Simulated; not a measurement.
# Hg: element swaps in one structure, part 2 of 3

What happens to the structure of Hg under Hg → Cd; Hg → Tl? Each swap replaces an element on all its sites; cell and atoms are relaxed again.

DFT PBE+D3(BJ), scalar-relativistic, plane waves, PAW. Earlier steps stand in the parts before.

## (6) Second relaxation (Cd)

File input.yaml:

```yaml
crystal:
  lattice:
    - [3.136208717, 0.0, 0.0]
    - [-1.5681043585, 2.7160364205, 0.0]
    - [0.0, 0.0, 9.9967232194]
  atoms:
    - { symbol: Cd, position: [0.0, 0.0, 0.0] }
    - { symbol: Cd, position: [0.3333333333, 0.6666666667, 0.25] }
    - { symbol: Cd, position: [0.0, 0.0, 0.5] }
    - { symbol: Cd, position: [0.6666666667, 0.3333333333, 0.75] }
basis:
  ecutwfc: 420
kpoints:
  mp_grid: { grid: [15, 15, 4] }
hamiltonian:
  xc: pbe
  dispersion: d3bj
scf:
  occupations: { method: gaussian, width: 0.1 }
output:
  forces: true
  stress: true
  eigenvalues: true
  write_density: true
  write_potential: true
  elf: true
  volumetric_format: npy
relax:
  adjacent_minimum: "off"
  f_tol: 0.01
  max_steps: 60
  cell: { stress_tol: 0.1 }
```

Launch:

```console
$ dft run input.yaml --threads 1 --pin off --max-ram 2560MiB --backend cpu --events-out ev --progress --plain --runs-dir out
```

What it wrote (excerpt; [...] marks lines left out):

```text
Warning: RAYON_NUM_THREADS=1 ignored (pool sized by the plan → 1); use --threads N
[...]
Pseudopotentials: kind: paw
Pseudopotential: Cd, paw, valence charge 20, recommended cutoff 420 eV (normal), Cd.paw
Functional definition: PBE
[...]
Crystal: 4 atoms, lattice volume = 85.153 Å³
Basis set: ecut = 420 eV, 1641 PW (Γ), exchange–correlation on 48×48×144 points (8 copies of the dense FFT grid, shifted against one another)
[...]
  F+E_penalty+E_count = -33019.50034566 eV   max|allowed force component| = 1.272e-16 eV/Å   (the final SCF, on the basis selected at the relaxed cell)
  cell:  # Å, volume = 85.1527 Å³
    - [3.1362087170045028, 0.0, 0.0]
    - [-1.5681043585022514, 2.716036420496101, 0.0]
    - [0.0, 0.0, 9.9967232194]
  atoms:
    - { symbol: Cd, position: [0.0, 0.0, 0.0] }
    - { symbol: Cd, position: [0.3333333333333333, 0.6666666666666667, 0.25] }
    - { symbol: Cd, position: [0.0, 0.0, 0.5] }
    - { symbol: Cd, position: [0.6666666666666667, 0.3333333333333333, 0.75] }
```

Run time: 33 s. Hardware: 1 thread of Arm Neoverse V1, shared host; peak memory 0.48 GiB.

The steps of the relaxation:

```
step  E - E(step 1) (eV/cell)  largest force component (eV/Å)  pressure (GPa)  volume (Å³)
   1                   0.0000                          0.0000            0.00        85.15
   2                   0.0000                          0.0000            0.00        85.15
```

Step 1 is the start. Step 2 repeats the geometry before it on a plane-wave basis chosen anew for that cell, so its energy need not be comparable with the rows above.

|  | before | after | change |
| --- | --- | --- | --- |
| a (Å) | 3.136 | 3.136 | 0.0 % |
| b (Å) | 3.136 | 3.136 | 0.0 % |
| c (Å) | 9.997 | 9.997 | 0.0 % |
| volume (Å³/atom) | 21.29 | 21.29 | 0.0 % |
| shortest distance (Å) | 3.086 | 3.086 | 0.0 % |
| space group (0.01 Å) | P6_3/mmc | P6_3/mmc | same |

Forces and stress were held to the start's 24 operations: a distortion of lower symmetry was not tested.

Density in a lattice plane of the grid's cell (edges 3.14 and 10.00 Å, at 0.000 of the third edge), which holds Cd.

Ten even steps from ' ' (0.11 e/Å³) to '@' (26.56 e/Å³):
```
--..          ..
                
                
                
                
                
                
                
--..          ..
@@++          ++
--..          ..
                
                
                
                
                
                
                
--..          ..
@@++          ++
```
Columns run along the first of these edges and rows up along the second, over one cell in 8 and 20 even steps from the bottom left corner. Atoms in the plane (fractional): Cd at (0.00, 0.00), Cd at (0.00, 0.50).

ELF in the same plane.

Ten even steps from '0' (0.18) to '9' (0.92):
```
54100014
00000000
00000000
11000001
10001000
11000001
00000000
00000000
54100014
96200026
54100014
00000000
00000000
11000001
10001000
11000001
00000000
00000000
54100014
96200026
```
Columns run along the first of these edges and rows up along the second, over one cell in 8 and 20 even steps from the bottom left corner. Atoms in the plane (fractional): Cd at (0.00, 0.00), Cd at (0.00, 0.50).

Both are smooth fields of the valence electrons: close to the nuclei they are not physical.

## (7) Swap Hg → Tl

Tl starts from the relaxed positions of Hg, with all lengths scaled by 1.066, a guess from tabulated radii.

## (8) Probe: one point at the start (Tl)

File input.yaml:

```yaml
crystal:
  lattice:
    - [3.5568097269, 0.0, 0.0]
    - [-1.7784048635, 3.0802875799, 0.0]
    - [0.0, 0.0, 11.2840347229]
  atoms:
    - { symbol: Tl, position: [0.0, 0.0, 0.0] }
    - { symbol: Tl, position: [0.3333333333, 0.6666666667, 0.25] }
    - { symbol: Tl, position: [0.0, 0.0, 0.5] }
    - { symbol: Tl, position: [0.6666666667, 0.3333333333, 0.75] }
basis:
  ecutwfc: 420
kpoints:
  mp_grid: { grid: [6, 6, 2] }
hamiltonian:
  xc: pbe
  dispersion: d3bj
scf:
  occupations: { method: gaussian, width: 0.1 }
output:
  forces: true
  stress: true
  eigenvalues: true
```

Launch:

```console
$ dft run input.yaml --threads 1 --pin off --max-ram 2560MiB --backend cpu --events-out ev --progress --plain --runs-dir out
```

What it wrote (excerpt; [...] marks lines left out):

```text
[...]
SCF converged after 6 iterations
Free energy (F): -45777.746501 eV
[...]
E sigma→0 (E₀):  -45777.731707 eV
Entropy (-TS):   -0.029589 eV (-7.397 meV/atom)
Fermi energy:    9.396436 eV
[...]
--- Forces (eV/Å), atoms counted from 1 ---
  atom   1  Tl     0.00000000     0.00000000     0.00000000
  atom   2  Tl     0.00000000     0.00000000    -0.00000000
  atom   3  Tl     0.00000000    -0.00000000     0.00000000
  atom   4  Tl     0.00000000    -0.00000000     0.00000000
[...]
--- Stress (GPa, compression-positive) ---
       -1.871616      -0.000000       0.000000
        0.000000      -1.871616      -0.000000
        0.000000      -0.000000      -0.580640
  P = ⅓ Tr σ = -1.4413 GPa (-14.413 kbar)
--- Band table (eV; the first three rows and the last of 14) ---
[...]
```

It took 2.6 s on 1 thread of Arm Neoverse V1, shared host; peak memory 0.34 GiB.

From the probe: pressure -1.4 GPa, largest force 0.00 eV/Å, gap on this mesh none (metal). The gap decides the next run's mesh: 15×15×4 points.

(Continued in part 3 of 3.)
